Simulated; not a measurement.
# C6H5NO3: a ladder of functionals and wavefunction methods, part 2 of 2

Gaussian basis; functionals in def2-TZVPP, the program's frozen cores in correlated methods. Earlier steps stand in the parts before.

### Step 13. BHLYP-D4 (hybrid)

Contents of in.yaml:

```yaml
crystal:
  periodic: [false, false, false]
  atoms:
    - {symbol: O, position_ang: [0.582511, -2.846083, 1.115163]}
    - {symbol: N, position_ang: [1.132935, -1.955823, 0.498584]}
    - {symbol: O, position_ang: [2.277484, -1.984666, 0.108872]}
    - {symbol: C, position_ang: [0.331499, -0.776384, 0.186141]}
    - {symbol: C, position_ang: [-1.038729, -0.954111, 0.069282]}
    - {symbol: C, position_ang: [-1.858430, 0.107855, -0.252916]}
    - {symbol: C, position_ang: [-1.294377, 1.363487, -0.436677]}
    - {symbol: C, position_ang: [0.067516, 1.547604, -0.300639]}
    - {symbol: C, position_ang: [0.913470, 0.483331, 0.008786]}
    - {symbol: O, position_ang: [2.232281, 0.659709, 0.169970]}
    - {symbol: H, position_ang: [-1.435188, -1.946757, 0.236287]}
    - {symbol: H, position_ang: [-2.925433, -0.039819, -0.357466]}
    - {symbol: H, position_ang: [-1.921517, 2.211755, -0.684977]}
    - {symbol: H, position_ang: [0.500245, 2.534777, -0.432804]}
    - {symbol: H, position_ang: [2.435734, 1.595123, 0.072384]}
basis:
  gaussian: {orbitals: def2-TZVPP}
hamiltonian: {xc: {name: BHLYP}, dispersion: d4}
output: {orbitals: {seedname: orbitals}}
```

The run is started by

```
> dft run in.yaml --threads 2 --pin off --events-out ev --progress --plain --max-ram 32768MiB --backend cuda --devices 0, --max-vram 18GiB
```

Output:

```text
Functional definition: BHLYP
  name "BHLYP"
  cite "Becke, J. Chem. Phys. 98, 1372 (1993) doi:10.1063/1.464304"
  cite "Becke, Phys. Rev. A 38, 3098 (1988) doi:10.1103/PhysRevA.38.3098"
  cite "Lee, Yang & Parr, Phys. Rev. B 37, 785 (1988) doi:10.1103/PhysRevB.37.785"
  parameter a = 0.5
  exchange = (1 - a)*b88_x + a*exact_x
  correlation = lyp_c
2321 factors; their error is unknown
mean field evaluation 1: about -13919.2419 eV, gradient 7.1e1 eV
mean field evaluation 2: about -13918.3985 eV, gradient 7.8e1 eV
mean field evaluation 4: about -13928.6684 eV, gradient 4.4e0 eV
mean field evaluation 8: about -13928.7076 eV, gradient 1.8e-1 eV
mean field evaluation 16: about -13928.8162 eV, gradient 1.1e-3 eV
mean field -13928.81621181 eV, -511.8745544932 hartree, gradient 4.9e-5 eV, S^2 0.000000; 0 other end points of the search recorded, 0 dependent functions left out
reference -13928.81641190 eV, -511.8745618464 hartree; 36, 36 occupied and 344, 344 virtual orbitals, 2321 factors
Total energy: -13929.31983685 eV, -511.8930623723 hartree
```

Wall time 11 s (1 × H100 (card shared with other runs) with 2 threads of AMD EPYC 7R13, shared host).

Atomisation energy: 6541.8 kJ/mol (free atoms -13861.518 eV, run apart). HOMO -8.25 eV, LUMO -1.16 eV.

### Step 14. CAM-B3LYP-D4 (range-separated)

Edit in.yaml of step 13 so:

```diff
@@ -20,3 +20,3 @@
   gaussian: {orbitals: def2-TZVPP}
-hamiltonian: {xc: {name: BHLYP}, dispersion: d4}
+hamiltonian: {xc: {name: CAM-B3LYP}, dispersion: d4}
 output: {orbitals: {seedname: orbitals}}
```

The command is unchanged.

Output, shortened:

```text
Functional definition: CAM-B3LYP
  name "CAM-B3LYP"
  cite "Yanai, Tew & Handy, Chem. Phys. Lett. 393, 51 (2004) doi:10.1016/j.cplett.2004.06.011"
  cite "Iikura, Tsuneda, Yanai & Hirao, J. Chem. Phys. 115, 3540 (2001) doi:10.1063/1.1383587"
  cite "Becke, Phys. Rev. A 38, 3098 (1988) doi:10.1103/PhysRevA.38.3098"
  cite "Lee, Yang & Parr, Phys. Rev. B 37, 785 (1988) doi:10.1103/PhysRevB.37.785"
  cite "Vosko, Wilk & Nusair, Can. J. Phys. 58, 1200 (1980) doi:10.1139/p80-159"
[...]
  # Exact exchange under (alpha + beta erf(omega r))/r, Becke's under what is left of 1/r.
[...]
1983 factors; their error is unknown
468 factors; integrals over basis functions are off by at most 1.2e-5 eV
[...]
mean field -13930.91131631 eV, -511.9515481635 hartree, gradient 5.3e-5 eV, S^2 0.000000; 0 other end points of the search recorded, 0 dependent functions left out
reference -13930.91146155 eV, -511.9515535010 hartree; 36, 36 occupied and 344, 344 virtual orbitals, 1983 factors
Total energy: -13931.29117510 eV, -511.9655077166 hartree
```

Wall time 24 s (1 × H100 (card shared with other runs) with 2 threads of AMD EPYC 7R13, shared host).

Atomisation energy: 6949.6 kJ/mol (free atoms -13859.264 eV, run apart). HOMO -8.55 eV, LUMO -1.10 eV.

### Step 15. LC-ωPBE (range-separated)

Edit in.yaml of step 14 so:

```diff
@@ -20,3 +20,3 @@
   gaussian: {orbitals: def2-TZVPP}
-hamiltonian: {xc: {name: CAM-B3LYP}, dispersion: d4}
+hamiltonian: {xc: {name: LC-wPBE}}
 output: {orbitals: {seedname: orbitals}}
```

Launched as before.

Output, shortened:

```text
Functional definition: LC-wPBE
  name "LC-wPBE"
  cite "Vydrov & Scuseria, J. Chem. Phys. 125, 234109 (2006) doi:10.1063/1.2409292"
  cite "Heyd & Scuseria, J. Chem. Phys. 120, 7274 (2004) doi:10.1063/1.1668634"
  cite "Ernzerhof & Perdew, J. Chem. Phys. 109, 3313 (1998) doi:10.1063/1.476928"
  cite "Perdew, Burke & Ernzerhof, Phys. Rev. Lett. 77, 3865 (1996) doi:10.1103/PhysRevLett.77.3865"
  parent pbe
[...]
1983 factors; their error is unknown
562 factors; integrals over basis functions are off by at most 2.0e-5 eV
[...]
mean field -13927.52537199 eV, -511.8271170048 hartree, gradient 1.9e-5 eV, S^2 0.000000; 0 other end points of the search recorded, 0 dependent functions left out
reference -13927.52537199 eV, -511.8271170051 hartree; 36, 36 occupied and 344, 344 virtual orbitals, 1983 factors
Total energy: -13927.52537199 eV, -511.8271170051 hartree
```

Run time: 24 s. Hardware: 1 × H100 (card shared with other runs) with 2 threads of AMD EPYC 7R13, shared host.

Atomisation energy: 6952.6 kJ/mol (free atoms -13855.467 eV, run apart). HOMO -9.79 eV, LUMO -0.01 eV.

### Step 16. ωB97X-V (range-separated)

Edit in.yaml of step 15 so:

```diff
@@ -20,3 +20,3 @@
   gaussian: {orbitals: def2-TZVPP}
-hamiltonian: {xc: {name: LC-wPBE}}
+hamiltonian: {xc: {name: wB97X-V}}
 output: {orbitals: {seedname: orbitals}}
```

Launched as before.

Output, shortened:

```text
Functional definition: wB97X-V
  name "wB97X-V"
  cite "Mardirossian & Head-Gordon, Phys. Chem. Chem. Phys. 16, 9904 (2014) doi:10.1039/C3CP54374A"
  cite "Becke, J. Chem. Phys. 107, 8554 (1997) doi:10.1063/1.475007"
  cite "Vydrov & Van Voorhis, J. Chem. Phys. 133, 244103 (2010) doi:10.1063/1.3521275"
[...]
      + integral(e_c_pw_opposite_spin*poly(b97_u_opposite, cos0, cos1)) + vv10(b, c)
1983 factors; their error is unknown
449 factors; integrals over basis functions are off by at most 7.7e-6 eV
[...]
mean field -13932.59662893 eV, -512.0134822600 hartree, gradient 3.0e-5 eV, S^2 0.000000; 0 other end points of the search recorded, 0 dependent functions left out
reference -13932.59662695 eV, -512.0134821873 hartree; 36, 36 occupied and 344, 344 virtual orbitals, 1983 factors
Total energy: -13932.59662695 eV, -512.0134821873 hartree
```

Wall time 23 s (1 × H100 (card shared with other runs) with 2 threads of AMD EPYC 7R13, shared host); peak host memory 0.95 GiB.

Atomisation energy: 6931.1 kJ/mol (free atoms -13860.761 eV, run apart). HOMO -9.45 eV, LUMO -0.01 eV.

### Step 17. ωB97M-V (range-separated)

Edit in.yaml of step 16 so:

```diff
@@ -20,3 +20,3 @@
   gaussian: {orbitals: def2-TZVPP}
-hamiltonian: {xc: {name: wB97X-V}}
-output: {orbitals: {seedname: orbitals}}
+hamiltonian: {xc: {name: wB97M-V}}
+output: {forces: true, orbitals: {seedname: orbitals}}
```

Launched as before.

Output, shortened:

```text
Functional definition: wB97M-V
  name "wB97M-V"
  cite "Mardirossian & Head-Gordon, J. Chem. Phys. 144, 214110 (2016) doi:10.1063/1.4952647"
  cite "Becke, J. Chem. Phys. 107, 8554 (1997) doi:10.1063/1.475007"
  cite "Vydrov & Van Voorhis, J. Chem. Phys. 133, 244103 (2010) doi:10.1063/1.3521275"
  # Of w^i u^j: cxij and so on, Table III.
[...]
  gx(w, u) = 1 - cx + cx01*u + cx10*w
  gss(w, u) = css00 + css04*u^4 + css10*w + css20*w^2 + css43*w^4*u^3
  gos(w, u) = cos00 + cos10*w + (cos20 + cos21*u)*w^2 + (cos60 + cos61*u)*w^6
[...]
      + integral(e_c_pw_mod_opposite_spin*gos(b97_w_opposite, b97_u_opposite)) + vv10(b, c)
1983 factors; their error is unknown
449 factors; integrals over basis functions are off by at most 7.7e-6 eV
[...]
Atom 5 at    -1.858430     0.107855    -0.252916 Å, force    -0.122467     0.002510    -0.011161 eV/Å
Atom 6 at    -1.294377     1.363487    -0.436677 Å, force    -0.056463     0.060517    -0.022856 eV/Å
Atom 7 at     0.067516     1.547604    -0.300639 Å, force     0.038913     0.101125    -0.018416 eV/Å
Atom 8 at     0.913470     0.483331     0.008786 Å, force    -0.334034    -0.136502    -0.011029 eV/Å
Atom 9 at     2.232281     0.659709     0.169970 Å, force     0.331336     0.116251     0.034056 eV/Å
Atom 10 at    -1.435188    -1.946757     0.236287 Å, force     0.020069     0.078269    -0.017262 eV/Å
Atom 11 at    -2.925433    -0.039819    -0.357466 Å, force     0.082637     0.011005     0.011273 eV/Å
Atom 12 at    -1.921517     2.211755    -0.684977 Å, force     0.047446    -0.064752     0.020145 eV/Å
Atom 13 at     0.500245     2.534777    -0.432804 Å, force    -0.022532    -0.071759     0.008958 eV/Å
Atom 14 at     2.435734     1.595123     0.072384 Å, force     0.007148    -0.063993     0.009112 eV/Å
Dipole moment:    -0.475090     1.045416    -0.240455 e Å
```

It took 20 s on 1 × H100 (card shared with other runs) with 2 threads of AMD EPYC 7R13, shared host; peak host memory 1 GiB.

With the free atoms at this level, -13860.745 eV in sum, the atomisation energy is 6937.5 kJ/mol. HOMO -9.39 eV, LUMO -0.03 eV.

### Step 18. B2PLYP (double hybrid)

Edit in.yaml of step 17 so:

```diff
@@ -20,3 +20,2 @@
   gaussian: {orbitals: def2-TZVPP}
-hamiltonian: {xc: {name: wB97M-V}}
-output: {forces: true, orbitals: {seedname: orbitals}}
+hamiltonian: {xc: {name: B2PLYP}}
```

Launched as before.

Output, shortened:

```text
Functional definition: B2PLYP
  name "B2PLYP"
  cite "Grimme, J. Chem. Phys. 124, 034108 (2006) doi:10.1063/1.2148954"
  cite "Becke, Phys. Rev. A 38, 3098 (1988) doi:10.1103/PhysRevA.38.3098"
  cite "Lee, Yang & Parr, Phys. Rev. B 37, 785 (1988) doi:10.1103/PhysRevB.37.785"
[...]
2383 factors; integrals over basis functions are off by at most 9.9e-4 eV
[...]
mean field -13910.00141054 eV, -511.1831232998 hartree, gradient 7.9e-6 eV, S^2 0.000000; 0 other end points of the search recorded, 0 dependent functions left out
10 core orbitals not correlated: weight in the atoms' cores, before any rotation towards them, 1.000 or more for the frozen orbitals, at most 0.000 for the correlated occupied ones
reference -13910.00159794 eV, -511.1831301865 hartree; 26, 26 occupied and 344, 344 virtual orbitals, 2383 factors
second order -61.56064811 eV of doubles, -0.00000000 eV of singles
Total energy: -13926.62297293 eV, -511.7939544510 hartree
```

Run time: 16 s. Hardware: 1 × H100 (card shared with other runs) with 2 threads of AMD EPYC 7R13, shared host; peak host memory 1.8 GiB.

Atomisation energy: 6862.2 kJ/mol (free atoms -13855.501 eV, run apart).

### Step 19. PBE-QIDH (double hybrid)

Edit in.yaml of step 18 so:

```diff
@@ -20,2 +20,2 @@
   gaussian: {orbitals: def2-TZVPP}
-hamiltonian: {xc: {name: B2PLYP}}
+hamiltonian: {xc: {name: PBE-QIDH}}
```

Same command.

Output, shortened:

```text
Functional definition: PBE-QIDH
  name "PBE-QIDH"
  cite "Brémond, Sancho-García, Pérez-Jiménez & Adamo, J. Chem. Phys. 141, 031101 (2014) doi:10.1063/1.4890314"
  cite "Perdew, Burke & Ernzerhof, Phys. Rev. Lett. 77, 3865 (1996) doi:10.1103/PhysRevLett.77.3865"
[...]
2383 factors; integrals over basis functions are off by at most 9.9e-4 eV
[...]
mean field -13900.05625011 eV, -510.8176453951 hartree, gradient 4.1e-6 eV, S^2 0.000000; 0 other end points of the search recorded, 0 dependent functions left out; unrestricted orbitals would lower it
10 core orbitals not correlated: weight in the atoms' cores, before any rotation towards them, 1.000 or more for the frozen orbitals, at most 0.000 for the correlated occupied ones
reference -13900.05626273 eV, -510.8176458586 hartree; 26, 26 occupied and 344, 344 virtual orbitals, 2383 factors
second order -56.96128471 eV of doubles, -0.00000000 eV of singles
Total energy: -13919.04335763 eV, -511.5154087264 hartree
```

It took 20 s on 1 × H100 (card shared with other runs) with 2 threads of AMD EPYC 7R13, shared host; peak host memory 1.8 GiB.

With the free atoms at this level, -13847.453 eV in sum, the atomisation energy is 6907.5 kJ/mol.

### Step 20. Frontier levels by functional

Dipoles come from the runs that computed forces. Levels are read from the orbital files that the runs wrote:

```csv
functional,HOMO (eV),LUMO (eV),gap (eV),dipole (D)
LDA (SPW92),-6.46,-3.32,3.14,
PBE-D4,-6.22,-3.03,3.20,5.39
revPBE-D4,-6.14,-2.92,3.22,
BLYP-D4,-6.08,-2.91,3.17,
r2SCAN-D4,-6.45,-2.97,3.49,5.57
B97M-V,-6.44,-2.86,3.58,
PBE0-D4,-7.33,-2.17,5.17,
B3LYP-D4,-7.13,-2.39,4.74,5.69
r2SCANh-D4,-6.87,-2.64,4.23,
r2SCAN0-D4,-7.48,-2.14,5.34,
HSE06-D4,-6.94,-2.54,4.40,
BHLYP-D4,-8.25,-1.16,7.08,
CAM-B3LYP-D4,-8.55,-1.10,7.46,
LC-ωPBE,-9.79,-0.01,9.78,
ωB97X-V,-9.45,-0.01,9.44,
ωB97M-V,-9.39,-0.03,9.36,5.64
```

### Step 21. CCSD(T) in def2-SVP

Edit in.yaml of step 19 so:

```diff
@@ -19,3 +19,3 @@
 basis:
-  gaussian: {orbitals: def2-TZVPP}
-hamiltonian: {xc: {name: PBE-QIDH}}
+  gaussian: {orbitals: def2-SVP}
+correlation: {method: ccsd_t}
```

The command is unchanged.

Output, shortened:

```text
Functional definition: HF
  name "HF"
  cite "Fock, Z. Phys. 61, 126 (1930) doi:10.1007/BF01340294"
  parent pbe
[...]
1662 factors; integrals over basis functions are off by at most 1.5e-3 eV
[...]
mean field -13840.50593664 eV, -508.6292117395 hartree, gradient 2.2e-6 eV, S^2 0.000000; 0 other end points of the search recorded, 0 dependent functions left out; unrestricted orbitals would lower it
10 core orbitals not correlated: weight in the atoms' cores, before any rotation towards them, 1.000 or more for the frozen orbitals, at most 0.000 for the correlated occupied ones
reference -13840.50593664 eV, -508.6292117395 hartree; 26, 26 occupied and 129, 129 virtual orbitals, 1662 factors
second order -40.84752804 eV of doubles, -0.00000000 eV of singles
cycle   1  -39.98418705 eV  change    8.6e-1 eV  update   1.8e-1
[...]
cycle  13  -41.52992055 eV  change   -1.0e-5 eV  update   1.3e-5
perturbative correction -1.77015941 eV, -0.0650521585 hartree
Total energy: -13883.80601660 eV, -510.2204603283 hartree
```

It took 18 s on 1 × H100 (card shared with other runs) with 2 threads of AMD EPYC 7R13, shared host.

### Step 22. CCSD(T) in def2-TZVPP

Edit in.yaml of step 21 so:

```diff
@@ -19,3 +19,4 @@
 basis:
-  gaussian: {orbitals: def2-SVP}
+  gaussian: {orbitals: def2-TZVPP}
 correlation: {method: ccsd_t}
+output: {orbitals: {seedname: orbitals}}
```

Same command.

Output, shortened:

```text
Functional definition: HF
  name "HF"
  cite "Fock, Z. Phys. 61, 126 (1930) doi:10.1007/BF01340294"
  parent pbe
[...]
2383 factors; integrals over basis functions are off by at most 9.9e-4 eV
[...]
mean field -13856.75665588 eV, -509.2264146565 hartree, gradient 2.3e-6 eV, S^2 0.000000; 0 other end points of the search recorded, 0 dependent functions left out; unrestricted orbitals would lower it
10 core orbitals not correlated: weight in the atoms' cores, before any rotation towards them, 1.000 or more for the frozen orbitals, at most 0.000 for the correlated occupied ones
reference -13856.75665588 eV, -509.2264146565 hartree; 26, 26 occupied and 344, 344 virtual orbitals, 2383 factors
second order -50.33571964 eV of doubles, -0.00000000 eV of singles
cycle   1  -48.53882138 eV  change     1.8e0 eV  update   1.9e-1
[...]
cycle  13  -50.32596335 eV  change    3.7e-6 eV  update   1.5e-5
perturbative correction -2.65684923 eV, -0.0976374082 hartree
Total energy: -13909.73946845 eV, -511.1734971056 hartree
```

Run time: 44 s. Hardware: 1 × H100 (card shared with other runs) with 2 threads of AMD EPYC 7R13, shared host; peak host memory 1.7 GiB.

### Step 23. MP2 in def2-QZVPP

Edit in.yaml of step 22 so:

```diff
@@ -19,4 +19,3 @@
 basis:
-  gaussian: {orbitals: def2-TZVPP}
-correlation: {method: ccsd_t}
-output: {orbitals: {seedname: orbitals}}
+  gaussian: {orbitals: "def2-QZVPP.json"}
+correlation: {method: mp2}
```

The command is unchanged.

Output:

```text
Functional definition: HF
  name "HF"
  cite "Fock, Z. Phys. 61, 126 (1930) doi:10.1007/BF01340294"
  parent pbe
  exchange = exact_x
  correlation = 0
4465 factors; integrals over basis functions are off by at most 1.1e-3 eV
mean field evaluation 1: about -13848.7098 eV, gradient 6.3e1 eV
mean field evaluation 2: about -13849.0878 eV, gradient 6.3e1 eV
mean field evaluation 4: about -13857.1819 eV, gradient 7.6e0 eV
mean field evaluation 8: about -13857.3534 eV, gradient 5.6e-1 eV
mean field evaluation 16: about -13857.3553 eV, gradient 2.0e-6 eV
mean field -13857.35528174 eV, -509.2484137512 hartree, gradient 2.0e-6 eV, S^2 0.000000; 0 other end points of the search recorded, 0 dependent functions left out; unrestricted orbitals would lower it
10 core orbitals not correlated: weight in the atoms' cores, before any rotation towards them, 1.000 or more for the frozen orbitals, at most 0.000 for the correlated occupied ones
reference -13857.35528174 eV, -509.2484137512 hartree; 26, 26 occupied and 684, 684 virtual orbitals, 4465 factors
second order -53.88181201 eV of doubles, -0.00000000 eV of singles
Total energy: -13911.23709375 eV, -511.2285338201 hartree
```

It took 22 s on 1 × H100 (card shared with other runs) with 2 threads of AMD EPYC 7R13, shared host; peak host memory 1.3 GiB.

The pieces so far (eV):

```csv
basis,HF,MP2 correlation,CCSD correlation,(T),total
def2-SVP,-13840.5059,-40.8475,-41.5299,-1.7702,-13883.8060
def2-TZVPP,-13856.7567,-50.3357,-50.3260,-2.6568,-13909.7395
def2-QZVPP,-13857.3553,-53.8818,,,-13911.2371 (MP2)
```

The report of the def2-TZVPP run gives T1 = 0.0161.

### Step 24. The basis-set limit

No new run: Hartree-Fock is extrapolated as exp(−7.88√X) and correlation as X^−2.97, with X = 3 and 4; only MP2 was run in the larger set, so CCSD(T) minus MP2 is added from the smaller one.

```csv
level,energy at the limit (eV)
HF,-13857.4377
MP2,-13913.9463
CCSD,-13913.9365
CCSD(T),-13916.5934
```

### Step 25. RPA on PBE orbitals

Edit in.yaml of step 23 so:

```diff
@@ -19,3 +19,4 @@
 basis:
-  gaussian: {orbitals: "def2-QZVPP.json"}
-correlation: {method: mp2}
+  gaussian: {orbitals: def2-TZVPP}
+hamiltonian: {xc: pbe}
+correlation: {method: rpa}
```

Same command.

Output, shortened:

```text
Functional definition: PBE
  name "PBE"
  cite "Perdew, Burke & Ernzerhof, Phys. Rev. Lett. 77, 3865 (1996) doi:10.1103/PhysRevLett.77.3865"
  parent pbe
[...]
2383 factors; integrals over basis functions are off by at most 9.9e-4 eV
[...]
mean field -13921.67563280 eV, -511.6121430546 hartree, gradient 2.0e-6 eV, S^2 0.000000; 0 other end points of the search recorded, 0 dependent functions left out
10 core orbitals not correlated: weight in the atoms' cores, before any rotation towards them, 1.000 or more for the frozen orbitals, at most 0.000 for the correlated occupied ones
reference -13853.78901152 eV, -509.1173557379 hartree; 26, 26 occupied and 344, 344 virtual orbitals, 2383 factors
Total energy: -13930.41814022 eV, -511.9334242766 hartree
```

Wall time 19 s (1 × H100 (card shared with other runs) with 2 threads of AMD EPYC 7R13, shared host); peak host memory 1.8 GiB.

RPA correlation: -76.629 eV. No RPA run of the hydrogen atom was made, so RPA has no atomisation energy below.

### Step 26. The ladder

Atomisation energy = energies of 3 O, 1 N, 6 C, 5 H (separate runs, same level) minus the molecule's; electronic only, no spin-orbit term.

Differences are taken before rounding.

```csv
method,rung,"atoms, summed (eV)",atomisation energy (kJ/mol),from CCSD(T)/CBS (kJ/mol),time
LDA (SPW92),LDA,-13738.613,8353.5,+1468.8,9 s
PBE-D4,GGA,-13846.107,7334.4,+449.7,12 s
revPBE-D4,GGA,-13861.357,7092.0,+207.3,12 s
BLYP-D4,GGA,-13861.805,7037.3,+152.6,11 s
r2SCAN-D4,meta-GGA,-13857.508,7005.6,+120.9,26 s
B97M-V,meta-GGA,-13863.350,6958.5,+73.8,22 s
PBE0-D4,hybrid,-13848.882,7046.4,+161.7,15 s
B3LYP-D4,hybrid,-13865.846,6934.5,+49.8,28 s
r2SCANh-D4,hybrid,-13857.502,6913.6,+28.9,21 s
r2SCAN0-D4,hybrid,-13857.514,6780.5,-104.1,19 s
HSE06-D4,hybrid,-13848.099,7054.9,+170.2,20 s
BHLYP-D4,hybrid,-13861.518,6541.8,-342.8,11 s
CAM-B3LYP-D4,range-separated,-13859.264,6949.6,+64.9,24 s
LC-ωPBE,range-separated,-13855.467,6952.6,+67.9,24 s
ωB97X-V,range-separated,-13860.761,6931.1,+46.4,23 s
ωB97M-V,range-separated,-13860.745,6937.5,+52.8,20 s
B2PLYP,double hybrid,-13855.501,6862.2,-22.4,16 s
PBE-QIDH,double hybrid,-13847.453,6907.5,+22.8,20 s
HF/def2-TZVPP,wavefunction,-13809.875,4523.4,-2361.3,
MP2/def2-TZVPP,wavefunction,-13834.815,6973.7,+89.0,
CCSD/def2-TZVPP,wavefunction,-13839.940,6478.3,-406.4,
CCSD(T)/def2-SVP,wavefunction,-13815.845,6557.2,-327.5,18 s
CCSD(T)/def2-TZVPP,wavefunction,-13840.566,6674.3,-210.4,44 s
MP2/CBS,wavefunction,-13839.488,7184.1,+299.4,
CCSD(T)/CBS,wavefunction,-13845.239,6884.7,0,65 s
```

Among the levels timed on like hardware and quicker than the yardstick, those that no quicker one beats, quickest first: LDA (SPW92) (9 s, +1468.8 kJ/mol); BLYP-D4 (11 s, +152.6 kJ/mol); B2PLYP (16 s, -22.4 kJ/mol).

LDA (SPW92), LC-ωPBE, B2PLYP, PBE-QIDH carry no dispersion term (for B3LYP, D4 adds 68.6 kJ/mol).

Times are those of the molecule's run; HF, MP2 and CCSD come out of the CCSD(T) runs, and the limit's time is the sum of the runs that it needs.

### Step 27. Results

What follows sums up all 2 parts.

| quantity | value |
| --- | --- |
| atomisation energy, CCSD(T)/CBS | 6884.7 kJ/mol |
| functionals within 34.4 kJ/mol (0.5 %) | r2SCANh-D4, B2PLYP, PBE-QIDH |
| farthest beyond LDA | PBE-D4 (+449.7 kJ/mol) |
| mean size of error, GGA | 269.9 kJ/mol |
| mean size of error, meta-GGA | 97.4 kJ/mol |
| mean size of error, hybrid | 142.9 kJ/mol |
| mean size of error, range-separated | 58.0 kJ/mol |
| mean size of error, double hybrid | 22.6 kJ/mol |
| gap, smallest and largest | 3.14 eV (LDA (SPW92)), 9.78 eV (LC-ωPBE) |
| T1 diagnostic | 0.0161 |
| triples share of the correlation energy | 5.0 % |

LDA overbinds by 1468.8 kJ/mol (21 %). PBE-D4 is off by +449.7 kJ/mol. Double hybrids carry the basis error of their MP2 part in triple zeta, and no dispersion term here, so their miss is partly the set-up's. By mean error the best rung here is double hybrid (22.6 kJ/mol) and the worst beyond LDA is GGA (269.9 kJ/mol). Misses under about 34.4 kJ/mol are within the doubt on the reference itself, which lacks core-valence correlation, relativity and higher excitations. Hartree-Fock recovers 66 % of the binding; the rest is correlation. CCSD(T) in def2-SVP is off by -327.5 kJ/mol, worse than the median functional, from the basis alone. Orbital gaps span 3.1 to 9.8 eV; exact exchange widens them. The restricted reference is unstable towards a spin-broken one.

B2PLYP reaches 22.4 kJ/mol from the reference in 16 s, where CCSD(T)/CBS took 65 s; the quickest level in the cost chart, LDA (SPW92), takes 9 s and misses by 1468.8 kJ/mol.
